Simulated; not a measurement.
# BiAsS: one candidate of a structure search, part 2 of 3

Aim: relax a trial structure of BiAsS and see where it ends.

DFT PBE, scalar-relativistic, plane waves, PAW. The steps go on from the part before.

**4. Relaxation on the finer mesh**

The end of the coarse run is made exact in the group found at a tolerance of 0.06 Å and reduced to its primitive cell.

File input.yaml:

```yaml
crystal:
  lattice:
    - [2.3574261913, 1.3610606462, 8.4569774847]
    - [-2.3574261913, 1.3610606462, 8.4569774847]
    - [0.0, -2.7221212923, 8.4569774847]
  atoms:
    - { symbol: Bi, position: [0.1353383783, 0.1353383783, 0.1353383783] }
    - { symbol: Bi, position: [0.8646616217, 0.8646616217, 0.8646616217] }
    - { symbol: As, position: [0.7151355041, 0.7151355041, 0.7151355041] }
    - { symbol: As, position: [0.2848644959, 0.2848644959, 0.2848644959] }
    - { symbol: S, position: [0.6256539903, 0.6256539903, 0.6256539903] }
    - { symbol: S, position: [0.3743460097, 0.3743460097, 0.3743460097] }
basis:
  ecutwfc: 420
kpoints:
  mp_grid: { grid: [12, 12, 12] }
hamiltonian:
  xc: pbe
scf:
  occupations: { method: gaussian, width: 0.1 }
output:
  forces: true
  stress: true
  eigenvalues: true
  write_density: true
  write_potential: true
  elf: true
  volumetric_format: npy
relax:
  adjacent_minimum: "off"
  f_tol: 0.01
  max_steps: 80
  cell: { stress_tol: 0.05 }
```

The run is started by

```console
dft run input.yaml --threads 1 --pin off --max-ram 2560MiB --backend cpu --events-out ev --progress --plain --runs-dir out
```

What it wrote:

```text
Warning: RAYON_NUM_THREADS=1 ignored (pool sized by the plan → 1); use --threads N
basis.fft_grid_basis auto: the FFT boxes are laid along the combinations [[1, -1, 0], [0, 1, 0], [0, -1, 1]] of the cell's own vectors, 4.715, 8.884 and 4.715 Å long. The dense box has 32×60×32 points. Along the cell's own vectors, as sized, it would have 60×60×60, 3.52 times as many. Of the 12 symmetry operations that the crystal satisfies within crystal.symmetry.tolerance (time reversal apart; of a slab, those that keep its plane) the dense box along the cell's own vectors carries 12, and the one as laid loses 8 of those. basis.fft_grid_basis: typed keeps the cell's own vectors: state it where this run's energies or levels are differenced outside the engine with another run's, or held beside a run that keeps those vectors. Those combinations have planes normal to reciprocal vector 3, as the cell's own vectors have. Each planar average written beside output.write_density, output.write_potential has a row for each plane of the box: 32. The volumetric files lie along those combinations, not along the cell's own vectors: a cube or XSF file states them, and fields.json those of NumPy files.
[... 10 set-up lines as earlier in the session ...]
Crystal: 6 atoms, lattice volume = 162.810 Å³
Basis set: ecut = 420 eV, 3173 PW (Γ), FFT grids on a1−a2, a2, −a2+a3, exchange–correlation on 64×120×64 points (8 copies of the dense FFT grid, shifted against one another)
Bands: 44, of which v1, the nominal top of the filled ones, is band 36 counted from 1 (35 counted from 0)
[... 1 set-up line as earlier in the session ...]
Space group: R-3m (ITA 166), of the structure as read, at distance tolerance 5.5e-5 Å
k-points: 189 of 1728
[... 10 set-up lines as earlier in the session ...]
SCF iter   1: F=—  HF=-36308.425370 eV  |F-HF|=—  |Δ(HF+E_count)|=         —  Δρ=4.50e-3  dr2=2.06e-1  ethr=1.77e-3  ⟨swp⟩=8.5  Hψ=34937  notcnv=0
preconditioner: auto → LDOS  [metal: Δε(μ)=0.009 eV  Ē_g=8.517 eV  σ=0.100 eV  W_gap=0.05  n_scr=36 (ndim 8)  ℏωp=16.5 eV  f_vac=0.035  D(μ)=3.40/eV (n_scr^D=22)  β→1.0]
SCF iter   2: F=—  HF=-36308.394914 eV  |F-HF|=—  |Δ(HF+E_count)|=   3.05e-2  Δρ=1.77e-3  dr2=1.35e-2  ethr=2.86e-4  ⟨swp⟩=2.0  Hψ=10856  notcnv=0  defer=385
SCF iter   3: F=—  HF=-36308.394450 eV  |F-HF|=—  |Δ(HF+E_count)|=   4.64e-4  Δρ=1.62e-3  dr2=9.78e-3  ethr=1.87e-5  ⟨swp⟩=2.0  Hψ=13494  notcnv=0  defer=385
SCF iter   4: F=—  HF=-36308.391752 eV  |F-HF|=—  |Δ(HF+E_count)|=   2.70e-3  Δρ=1.40e-4  dr2=2.88e-5  ethr=1.36e-5  ⟨swp⟩=2.0  Hψ=10341  notcnv=0  defer=385
SCF iter   5: F=—  HF=-36308.391657 eV  |F-HF|=—  |Δ(HF+E_count)|=   9.52e-5  Δρ=5.72e-5  dr2=6.85e-6  ethr=4.00e-8  ⟨swp⟩=2.0  Hψ=13100  notcnv=0  defer=412
SCF iter   6: F=—  HF=-36308.391657 eV  |F-HF|=—  |Δ(HF+E_count)|=   2.40e-7  Δρ=1.36e-5  dr2=3.89e-7  ethr=9.51e-9  ⟨swp⟩=2.0  Hψ=12846  notcnv=0  defer=414
SCF iter   7: F=-36308.391657 eV  HF=-36308.391657 eV  |F-HF|=1.11e-8  |Δ(HF+E_count)|=   9.59e-8  Δρ=2.93e-6  dr2=1.35e-8  ethr=1.39e-10  ⟨swp⟩=15.0  Hψ=64425  notcnv=0
SCF 1 converged in 7 iterations: F = -36308.391657 eV  dr2 = 1.35e-8
relax step   1: F+E_penalty+E_count = -36308.39165745 eV  Δ(F+E_penalty+E_count) = +0.000e0 eV  max|allowed force component| = 7.504e-2 eV/Å  Δτ_max = 0.0000 Å  P = +0.052 GPa  Ω = 162.810 Å³  (7 SCF iters, dr2 threshold 1.00e-7 eV, accepted)
Crystal: 6 atoms, lattice volume = 163.405 Å³
[... 2 set-up lines as earlier in the session ...]
iter 1 solved again at ethr=2.51e-7 eV; its pass at ethr=3.10e-3 eV (dr2=1.81e-4 eV) is discarded
SCF iter   1: F=—  HF=-36308.392285 eV  |F-HF|=—  |Δ(HF+E_count)|=         —  Δρ=3.98e-4  dr2=1.65e-4  ethr=2.51e-7  ⟨swp⟩=3.0  Hψ=40121  notcnv=0
preconditioner: auto → LDOS  [metal: Δε(μ)=0.002 eV  Ē_g=8.493 eV  σ=0.100 eV  W_gap=0.01  n_scr=36 (ndim 8)  ℏωp=16.4 eV  f_vac=0.036  D(μ)=3.28/eV (n_scr^D=22)  β→1.0]
SCF iter   2: F=—  HF=-36308.392177 eV  |F-HF|=—  |Δ(HF+E_count)|=   1.08e-4  Δρ=9.05e-5  dr2=2.24e-5  ethr=2.29e-7  ⟨swp⟩=2.0  Hψ=13132  notcnv=0
SCF iter   3: F=—  HF=-36308.392174 eV  |F-HF|=—  |Δ(HF+E_count)|=   3.67e-6  Δρ=4.49e-5  dr2=6.14e-6  ethr=3.12e-8  ⟨swp⟩=2.0  Hψ=13275  notcnv=0
SCF iter   4: F=—  HF=-36308.392172 eV  |F-HF|=—  |Δ(HF+E_count)|=   1.54e-6  Δρ=1.08e-5  dr2=3.65e-7  ethr=8.53e-9  ⟨swp⟩=2.0  Hψ=13241  notcnv=0
SCF iter   5: F=-36308.392172 eV  HF=-36308.392172 eV  |F-HF|=1.07e-8  |Δ(HF+E_count)|=   6.44e-8  Δρ=2.36e-6  dr2=1.50e-8  ethr=4.89e-10  ⟨swp⟩=10.1  Hψ=55935  notcnv=0
SCF 2 converged in 5 iterations: F = -36308.392172 eV  dr2 = 1.50e-8
relax step   2: F+E_penalty+E_count = -36308.39217193 eV  Δ(F+E_penalty+E_count) = -5.145e-4 eV  max|allowed force component| = 4.218e-2 eV/Å  Δτ_max = 0.0104 Å  P = -0.085 GPa  Ω = 163.405 Å³  energy of the carried Pulay correction = -7.516e-5 eV  (5 SCF iters, dr2 threshold 3.52e-7 eV, accepted)
Crystal: 6 atoms, lattice volume = 163.374 Å³
iter 1 solved again at ethr=5.16e-8 eV; its pass at ethr=3.10e-3 eV (dr2=3.72e-5 eV) is discarded
SCF iter   1: F=—  HF=-36308.392735 eV  |F-HF|=—  |Δ(HF+E_count)|=         —  Δρ=1.44e-4  dr2=3.77e-5  ethr=5.16e-8  ⟨swp⟩=3.1  Hψ=43197  notcnv=0
preconditioner: auto → LDOS  [metal: Δε(μ)=0.005 eV  Ē_g=8.500 eV  σ=0.100 eV  W_gap=0.03  n_scr=36 (ndim 8)  ℏωp=16.4 eV  f_vac=0.036  D(μ)=3.26/eV (n_scr^D=22)  β→1.0]
SCF iter   2: F=—  HF=-36308.392643 eV  |F-HF|=—  |Δ(HF+E_count)|=   9.20e-5  Δρ=4.86e-5  dr2=5.34e-6  ethr=5.16e-8  ⟨swp⟩=3.0  Hψ=15599  notcnv=0
SCF iter   3: F=—  HF=-36308.392642 eV  |F-HF|=—  |Δ(HF+E_count)|=   1.13e-6  Δρ=1.94e-5  dr2=9.72e-7  ethr=7.41e-9  ⟨swp⟩=2.0  Hψ=15163  notcnv=0
SCF iter   4: F=-36308.392642 eV  HF=-36308.392642 eV  |F-HF|=3.75e-8  |Δ(HF+E_count)|=   3.01e-7  Δρ=5.18e-6  dr2=6.60e-8  ethr=1.54e-10  ⟨swp⟩=8.6  Hψ=62789  notcnv=0
SCF 3 converged in 4 iterations: F = -36308.392642 eV  dr2 = 6.60e-8
relax step   3: F+E_penalty+E_count = -36308.39264156 eV  Δ(F+E_penalty+E_count) = -4.696e-4 eV  max|allowed force component| = 2.320e-2 eV/Å  Δτ_max = 0.0041 Å  P = -0.002 GPa  Ω = 163.374 Å³  energy of the carried Pulay correction = -7.127e-5 eV  (4 SCF iters, dr2 threshold 1.11e-7 eV, accepted)
Crystal: 6 atoms, lattice volume = 163.888 Å³
Basis set: ecut = 420 eV, 3179 PW (Γ), FFT grids on a1−a2, a2, −a2+a3, exchange–correlation on 64×120×64 points (8 copies of the dense FFT grid, shifted against one another)
iter 1 solved again at ethr=2.82e-7 eV; its pass at ethr=3.10e-3 eV (dr2=2.03e-4 eV) is discarded
SCF iter   1: F=—  HF=-36308.393132 eV  |F-HF|=—  |Δ(HF+E_count)|=         —  Δρ=3.78e-4  dr2=2.02e-4  ethr=2.82e-7  ⟨swp⟩=3.0  Hψ=41736  notcnv=0
preconditioner: auto → LDOS  [metal: Δε(μ)=0.010 eV  Ē_g=8.503 eV  σ=0.100 eV  W_gap=0.06  n_scr=36 (ndim 8)  ℏωp=16.4 eV  f_vac=0.036  D(μ)=3.26/eV (n_scr^D=22)  β→1.0]
SCF iter   2: F=—  HF=-36308.393106 eV  |F-HF|=—  |Δ(HF+E_count)|=   2.60e-5  Δρ=1.08e-4  dr2=2.49e-5  ethr=2.80e-7  ⟨swp⟩=2.0  Hψ=10954  notcnv=0
SCF iter   3: F=—  HF=-36308.393022 eV  |F-HF|=—  |Δ(HF+E_count)|=   8.36e-5  Δρ=4.71e-5  dr2=7.95e-6  ethr=3.46e-8  ⟨swp⟩=2.0  Hψ=15191  notcnv=0
SCF iter   4: F=—  HF=-36308.393020 eV  |F-HF|=—  |Δ(HF+E_count)|=   2.06e-6  Δρ=1.81e-5  dr2=9.29e-7  ethr=1.10e-8  ⟨swp⟩=2.1  Hψ=10906  notcnv=0
SCF iter   5: F=—  HF=-36308.393020 eV  |F-HF|=—  |Δ(HF+E_count)|=   2.10e-7  Δρ=4.58e-6  dr2=8.53e-8  ethr=1.29e-9  ⟨swp⟩=2.0  Hψ=10332  notcnv=0
SCF iter   6: F=-36308.393020 eV  HF=-36308.393020 eV  |F-HF|=1.12e-9  |Δ(HF+E_count)|=   1.35e-8  Δρ=6.22e-7  dr2=1.49e-9  ethr=4.67e-11  ⟨swp⟩=8.6  Hψ=51149  notcnv=0
SCF 4 converged in 6 iterations: F = -36308.393020 eV  dr2 = 1.49e-9
relax step   4: F+E_penalty+E_count = -36308.39301985 eV  Δ(F+E_penalty+E_count) = -3.783e-4 eV  max|allowed force component| = 4.537e-3 eV/Å  Δτ_max = 0.0099 Å  P = +0.015 GPa  Ω = 163.888 Å³  energy of the carried Pulay correction = -1.361e-4 eV  (6 SCF iters, dr2 threshold 3.36e-8 eV, accepted)
Crystal: 6 atoms, lattice volume = 163.961 Å³
iter 1 solved again at ethr=2.69e-7 eV; its pass at ethr=3.10e-3 eV (dr2=1.94e-4 eV) is discarded
SCF iter   1: F=—  HF=-36308.393059 eV  |F-HF|=—  |Δ(HF+E_count)|=         —  Δρ=2.30e-4  dr2=1.80e-4  ethr=2.69e-7  ⟨swp⟩=3.0  Hψ=43472  notcnv=0
preconditioner: auto → LDOS  [metal: Δε(μ)=0.012 eV  Ē_g=8.505 eV  σ=0.100 eV  W_gap=0.07  n_scr=36 (ndim 8)  ℏωp=16.4 eV  f_vac=0.035  D(μ)=3.30/eV (n_scr^D=22)  β→1.0]
SCF iter   2: F=—  HF=-36308.393029 eV  |F-HF|=—  |Δ(HF+E_count)|=   3.05e-5  Δρ=5.25e-5  dr2=5.82e-6  ethr=2.50e-7  ⟨swp⟩=2.0  Hψ=9744  notcnv=0
SCF iter   3: F=—  HF=-36308.392969 eV  |F-HF|=—  |Δ(HF+E_count)|=   5.97e-5  Δρ=2.15e-5  dr2=1.67e-6  ethr=8.08e-9  ⟨swp⟩=2.0  Hψ=15193  notcnv=0
SCF iter   4: F=—  HF=-36308.392968 eV  |F-HF|=—  |Δ(HF+E_count)|=   5.90e-7  Δρ=4.52e-6  dr2=3.99e-8  ethr=2.32e-9  ⟨swp⟩=2.0  Hψ=15158  notcnv=0
SCF iter   5: F=-36308.392968 eV  HF=-36308.392968 eV  |F-HF|=2.84e-10  |Δ(HF+E_count)|=   1.05e-8  Δρ=1.12e-6  dr2=2.48e-9  ethr=1.37e-11  ⟨swp⟩=8.7  Hψ=54517  notcnv=0
SCF 5 converged in 5 iterations: F = -36308.392968 eV  dr2 = 2.48e-9
relax step   5: F+E_penalty+E_count = -36308.39296838 eV  Δ(F+E_penalty+E_count) = +5.147e-5 eV  max|allowed force component| = 2.260e-2 eV/Å  Δτ_max = 0.0045 Å  P = +0.034 GPa  Ω = 163.961 Å³  energy of the carried Pulay correction = -1.452e-4 eV  (5 SCF iters, dr2 threshold 9.89e-9 eV, rejected (line search))
Crystal: 6 atoms, lattice volume = 164.083 Å³
iter 1 solved again at ethr=1.38e-7 eV; its pass at ethr=3.10e-3 eV (dr2=9.97e-5 eV) is discarded
SCF iter   1: F=—  HF=-36308.393174 eV  |F-HF|=—  |Δ(HF+E_count)|=         —  Δρ=1.63e-4  dr2=9.14e-5  ethr=1.38e-7  ⟨swp⟩=3.0  Hψ=42269  notcnv=0
preconditioner: auto → LDOS  [metal: Δε(μ)=0.009 eV  Ē_g=8.502 eV  σ=0.100 eV  W_gap=0.05  n_scr=36 (ndim 8)  ℏωp=16.4 eV  f_vac=0.036  D(μ)=3.27/eV (n_scr^D=22)  β→1.0]
SCF iter   2: F=—  HF=-36308.393099 eV  |F-HF|=—  |Δ(HF+E_count)|=   7.48e-5  Δρ=3.92e-5  dr2=3.61e-6  ethr=1.27e-7  ⟨swp⟩=2.0  Hψ=9898  notcnv=0
SCF iter   3: F=—  HF=-36308.393099 eV  |F-HF|=—  |Δ(HF+E_count)|=   3.07e-7  Δρ=1.96e-5  dr2=1.58e-6  ethr=5.01e-9  ⟨swp⟩=2.0  Hψ=15200  notcnv=0
SCF iter   4: F=—  HF=-36308.393098 eV  |F-HF|=—  |Δ(HF+E_count)|=   4.48e-7  Δρ=4.48e-6  dr2=6.97e-8  ethr=2.19e-9  ⟨swp⟩=2.0  Hψ=15154  notcnv=0
SCF iter   5: F=—  HF=-36308.393098 eV  |F-HF|=—  |Δ(HF+E_count)|=   7.28e-9  Δρ=1.10e-6  dr2=3.81e-9  ethr=9.68e-11  ⟨swp⟩=2.0  Hψ=10211  notcnv=0
SCF iter   6: F=—  HF=-36308.393098 eV  |F-HF|=—  |Δ(HF+E_count)|=  6.55e-11  Δρ=2.57e-7  dr2=1.46e-10  ethr=5.29e-12  ⟨swp⟩=2.0  Hψ=15177  notcnv=0
SCF iter   7: F=-36308.393098 eV  HF=-36308.393098 eV  |F-HF|=2.91e-11  |Δ(HF+E_count)|=  9.46e-11  Δρ=9.45e-8  dr2=2.51e-11  ethr=1.00e-12  ⟨swp⟩=6.0  Hψ=39404  notcnv=0
SCF 6 converged in 7 iterations: F = -36308.393098 eV  dr2 = 2.51e-11
relax step   6: F+E_penalty+E_count = -36308.39309817 eV  Δ(F+E_penalty+E_count) = -7.832e-5 eV  max|allowed force component| = 2.672e-3 eV/Å  Δτ_max = 0.0042 Å  P = -0.004 GPa  Ω = 164.083 Å³  energy of the carried Pulay correction = -1.605e-4 eV  (7 SCF iters, accepted)
[... 1 set-up line as earlier in the session ...]
iter 1 solved again at ethr=1.73e-7 eV; its pass at ethr=3.10e-3 eV (dr2=1.25e-4 eV) is discarded
SCF iter   1: F=—  HF=-36308.393215 eV  |F-HF|=—  |Δ(HF+E_count)|=         —  Δρ=5.47e-5  dr2=1.20e-7  ethr=1.73e-7  ⟨swp⟩=3.2  Hψ=57102  notcnv=0
preconditioner: auto → LDOS  [metal: Δε(μ)=0.010 eV  Ē_g=8.502 eV  σ=0.100 eV  W_gap=0.05  n_scr=36 (ndim 8)  ℏωp=16.4 eV  f_vac=0.036  D(μ)=3.27/eV (n_scr^D=22)  β→1.0]
SCF iter   2: F=—  HF=-36308.393256 eV  |F-HF|=—  |Δ(HF+E_count)|=   4.07e-5  Δρ=1.71e-6  dr2=3.41e-9  ethr=1.67e-10  ⟨swp⟩=2.8  Hψ=16486  notcnv=0
SCF iter   3: F=—  HF=-36308.393256 eV  |F-HF|=—  |Δ(HF+E_count)|=   1.68e-8  Δρ=9.83e-7  dr2=1.43e-9  ethr=4.74e-12  ⟨swp⟩=2.0  Hψ=15196  notcnv=0
SCF iter   4: F=—  HF=-36308.393256 eV  |F-HF|=—  |Δ(HF+E_count)|=   9.44e-9  Δρ=3.20e-7  dr2=1.26e-10  ethr=1.99e-12  ⟨swp⟩=2.0  Hψ=15156  notcnv=0
SCF iter   5: F=-36308.393256 eV  HF=-36308.393256 eV  |F-HF|=1.46e-11  |Δ(HF+E_count)|=  6.84e-10  Δρ=5.36e-8  dr2=5.70e-12  ethr=1.00e-12  ⟨swp⟩=7.4  Hψ=44619  notcnv=0
SCF 7 converged in 5 iterations: F = -36308.393256 eV  dr2 = 5.70e-12
relax step   7: F+E_penalty+E_count = -36308.39325584 eV  Δ(F+E_penalty+E_count) = -1.577e-4 eV  max|allowed force component| = 2.676e-3 eV/Å  Δτ_max = 0.0000 Å  P = -0.004 GPa  Ω = 164.083 Å³  stress off target by 1.39e-2 GPa  SCF on the basis re-selected at this cell (its energy is not comparable with the rows above)  (5 SCF iters)
basis re-selected at this cell: Δ(F+E_penalty+E_count) = -1.577e-4 eV, ΔP = -0.000 GPa vs the last step (what re-selecting the basis moved, of the pressure what is left beyond the Pulay correction that the steps carried, after the strain that the cell walked since its last selection, with what the two solves' SCF thresholds leave and, on support functions, any second-order correction that the steps lacked; it is no measure of the basis error at this ecutwfc). This SCF's stress stands 1.39e-2 GPa from its target on what of the cell is left free (relax.cell.stress_tol is 5.00e-2 GPa) and its largest allowed force component is 2.68e-3 eV/Å (relax.f_tol is 1.00e-2 eV/Å): within both
SCF converged after 5 iterations
Free energy (F): -36308.393256 eV
Harris-Foulkes:  -36308.393256 eV  (|F-HF|=1.46e-11)
Internal energy: -36308.376928 eV  (E = F + TS)
E sigma→0 (E₀):  -36308.385092 eV
Entropy (-TS):   -0.016328 eV (-2.721 meV/atom)
Fermi energy:    8.331625 eV
--- Per-component energies (eV) ---
  E_band       = -784.861590
  E_kinetic    = 1016.359575
  E_local      = -7413.243778  (includes V_loc(G=0)·N_el)
  E_nonlocal   = -164.542002
  E_hartree    = 3254.043874
  E_xc         = -652.086878
  E_vxc        = -617.404367  (∫ρ·V_xc dr)
  E_paw        = -26194.640531  (= ΣΔE_a)
  E_vpaw       = -114.118135  (= ΣTr[D̂ρ^β])
  E_aug_tail   = -0.000846  (compensation charges beyond the density's cutoff)
  E_ewald      = -6154.266342
  E_smearing   = -0.016328  (= −TS)
  E_closure    = 0.000000  (closes the sum)
  Σ components = -36308.393256   (vs F -36308.393256, Δ=0.00e0)
--- Forces (eV/Å), atoms counted from 1 ---
  atom   1  Bi    -0.00000000    -0.00000000    -0.00251668
  atom   2  Bi     0.00000000     0.00000000     0.00251668
  atom   3  As    -0.00000000    -0.00000000    -0.00267558
  atom   4  As     0.00000000     0.00000000     0.00267558
  atom   5  S     -0.00000000     0.00000000     0.00140296
  atom   6  S      0.00000000    -0.00000000    -0.00140296
  max |Σ_I F_I| component: 1.85e-17 eV/Å
--- Stress (GPa, compression-positive) ---
       -0.012955       0.000000       0.000000
        0.000000      -0.012955       0.000000
        0.000000       0.000000       0.013878
  P = ⅓ Tr σ = -0.0040 GPa (-0.040 kbar)
--- Band table (eV; the first three rows and the last of 189) ---
  k-point 0: bands = ["-28.1139", "-28.1120", "-28.1006", "-28.1006", "-28.0984", "-28.0984", "-28.0929", "-28.0929", "-28.0928", "-28.0928", "-14.5983", "-14.5983", "-14.5067", "-14.5067", "-14.4880", "-14.3951", "-14.3804", "-14.3804", "-14.3078", "-14.3078", "-7.1822", "-4.6897", "-3.8777", "-2.8195", "-0.2272", "0.3592", "2.9816", "3.2441", "3.2441", "5.2950", "5.2950", "5.7118", "6.9530", "6.9530", "7.2801", "7.2801", "7.5958", "8.2064", "10.0013", "10.0013", "10.0602", "10.0602", "11.5833", "12.2666"]
  k-point 1: bands = ["-28.1139", "-28.1121", "-28.1006", "-28.1005", "-28.0984", "-28.0984", "-28.0929", "-28.0929", "-28.0928", "-28.0927", "-14.5979", "-14.5947", "-14.5063", "-14.5043", "-14.4867", "-14.3964", "-14.3824", "-14.3809", "-14.3120", "-14.3080", "-7.1449", "-4.6937", "-3.8329", "-2.8580", "-0.2983", "0.2393", "3.0099", "3.1868", "3.3125", "5.2322", "5.3597", "5.6198", "6.7419", "6.9213", "7.0579", "7.4220", "7.9264", "8.4060", "9.7036", "10.0018", "10.2101", "10.2464", "11.7010", "12.2202"]
  k-point 2: bands = ["-28.1138", "-28.1121", "-28.1006", "-28.1004", "-28.0985", "-28.0984", "-28.0930", "-28.0929", "-28.0927", "-28.0927", "-14.5969", "-14.5840", "-14.5058", "-14.4972", "-14.4818", "-14.4013", "-14.3883", "-14.3817", "-14.3239", "-14.3084", "-7.0351", "-4.7225", "-3.7098", "-2.9274", "-0.5097", "-0.0710", "3.0442", "3.0757", "3.4697", "5.0663", "5.3568", "5.5730", "6.4844", "6.7618", "6.8733", "7.7638", "8.3005", "8.6772", "9.4656", "10.1995", "10.4082", "10.5751", "11.6671", "12.2127"]
  k-point 188: bands = ["-28.1139", "-28.1120", "-28.1006", "-28.1006", "-28.0984", "-28.0984", "-28.0929", "-28.0929", "-28.0928", "-28.0928", "-14.5983", "-14.5983", "-14.5067", "-14.5067", "-14.4880", "-14.3950", "-14.3804", "-14.3804", "-14.3078", "-14.3078", "-7.1660", "-4.8550", "-3.8505", "-2.3716", "-0.7402", "0.3704", "3.0495", "3.2436", "3.2436", "5.3050", "5.3050", "5.8445", "6.6169", "6.6169", "7.9284", "8.2024", "8.2024", "8.6627", "8.6627", "9.0725", "9.6047", "10.7728", "10.7728", "12.0449"]
--- Relaxed structure (6 steps of the walk, 5 accepted, 1 SCFs on fresh bases) ---
  F+E_penalty+E_count = -36308.39325584 eV   max|allowed force component| = 2.676e-3 eV/Å   (the final SCF, on the basis selected at the relaxed cell)
  cell:  # Å, volume = 164.0828 Å³
    - [2.3571036556351452, 1.3608744301056037, 8.525407614153938]
    - [-2.3571036556351452, 1.3608744301056037, 8.525407614153938]
    - [3.0504540975581073e-34, -2.7217488601608038, 8.525407614161983]
  atoms:
    - { symbol: Bi, position: [0.13550955864108835, 0.13550955864108835, 0.13550955864108832] }
    - { symbol: Bi, position: [0.8644904413589118, 0.8644904413589118, 0.864490441358912] }
    - { symbol: As, position: [0.7146745683900897, 0.7146745683900897, 0.7146745683900897] }
    - { symbol: As, position: [0.28532543160991064, 0.28532543160991064, 0.28532543160991064] }
    - { symbol: S, position: [0.6263517892216186, 0.6263517892216186, 0.6263517892216187] }
    - { symbol: S, position: [0.3736482107783815, 0.3736482107783815, 0.37364821077838145] }
```

Wall time 2.7 min (1 thread of AMD EPYC 9R45 (Zen 5), shared host); peak memory 1.2 GiB.

Relaxation path:

| step | energy from step 1 (eV/cell) | largest force component (eV/Å) | pressure (GPa) | volume (Å³) |
| --- | --- | --- | --- | --- |
| 1 | 0.0000 | 0.0750 | 0.05 | 162.81 |
| 2 | -0.0005 | 0.0422 | -0.09 | 163.41 |
| 3 | -0.0010 | 0.0232 | 0.00 | 163.37 |
| 4 | -0.0014 | 0.0045 | 0.02 | 163.89 |
| 5 | -0.0013 | 0.0226 | 0.03 | 163.96 |
| 6 | -0.0014 | 0.0027 | 0.00 | 164.08 |
| 7 | -0.0016 | 0.0027 | 0.00 | 164.08 |

Step 1 is the start. Step 7 repeats the geometry before it on a plane-wave basis chosen anew for that cell, so its energy need not be comparable with the rows above. Step 5 was tried and not accepted.

Lengths and angles in the start's conventional setting:

|  | before | after | change |
| --- | --- | --- | --- |
| a (Å) | 4.715 | 4.714 | 0.0 % |
| b (Å) | 4.715 | 4.714 | 0.0 % |
| c (Å) | 25.371 | 25.576 | +0.8 % |
| volume (Å³/atom) | 27.14 | 27.35 | +0.8 % |
| shortest distance (Å) | 2.270 | 2.259 | -0.5 % |
| space group (0.01 Å) | R-3m | R-3m | same |

Forces and stress were held to the start's 12 operations: a distortion of lower symmetry was not tested.

The maps below are laid out on this run's own conventional cell (a, b, c = 4.714, 4.714, 25.576 Å).

Density in a lattice plane of the grid's cell (edges 4.71 and 25.58 Å, at 0.000 of the third edge), which holds Bi and As and S.

Ten even steps from '0' (0.01 e/Å³) to '9' (12.64 e/Å³):
```
000000
000000
400000
000000
000000
900000
000000
000000
000000
000000
000000
000000
000000
900000
000000
000000
400000
000000
000000
000000
```
Columns run along the first of these edges and rows up along the second, over one cell in 6 and 20 even steps from the bottom left corner. Atoms in the plane (fractional): Bi at (0.00, 0.14), Bi at (0.00, 0.86), As at (0.00, 0.71), As at (0.00, 0.29), S at (0.00, 0.63), S at (0.00, 0.37).

ELF in the same plane.

Ten even steps from '0' (0.01) to '9' (0.84):
```
002520
551015
154245
224442
871017
262526
881218
992429
003430
014541
003430
992429
881218
262526
871017
224442
154245
551015
002520
000100
```
Columns run along the first of these edges and rows up along the second, over one cell in 6 and 20 even steps from the bottom left corner. Atoms in the plane (fractional): Bi at (0.00, 0.14), Bi at (0.00, 0.86), As at (0.00, 0.71), As at (0.00, 0.29), S at (0.00, 0.63), S at (0.00, 0.37).

Both are smooth fields of the valence electrons: close to the nuclei they are not physical.

The highest ELF values outside the cores: 0.88 in the shell around S, 0.8 Å from S; 0.88 beside S, off the lines to its neighbours, 0.8 Å from S; 0.74 beside As, off the lines to its neighbours, 0.9 Å from As.

(Continued in part 3 of 3.)
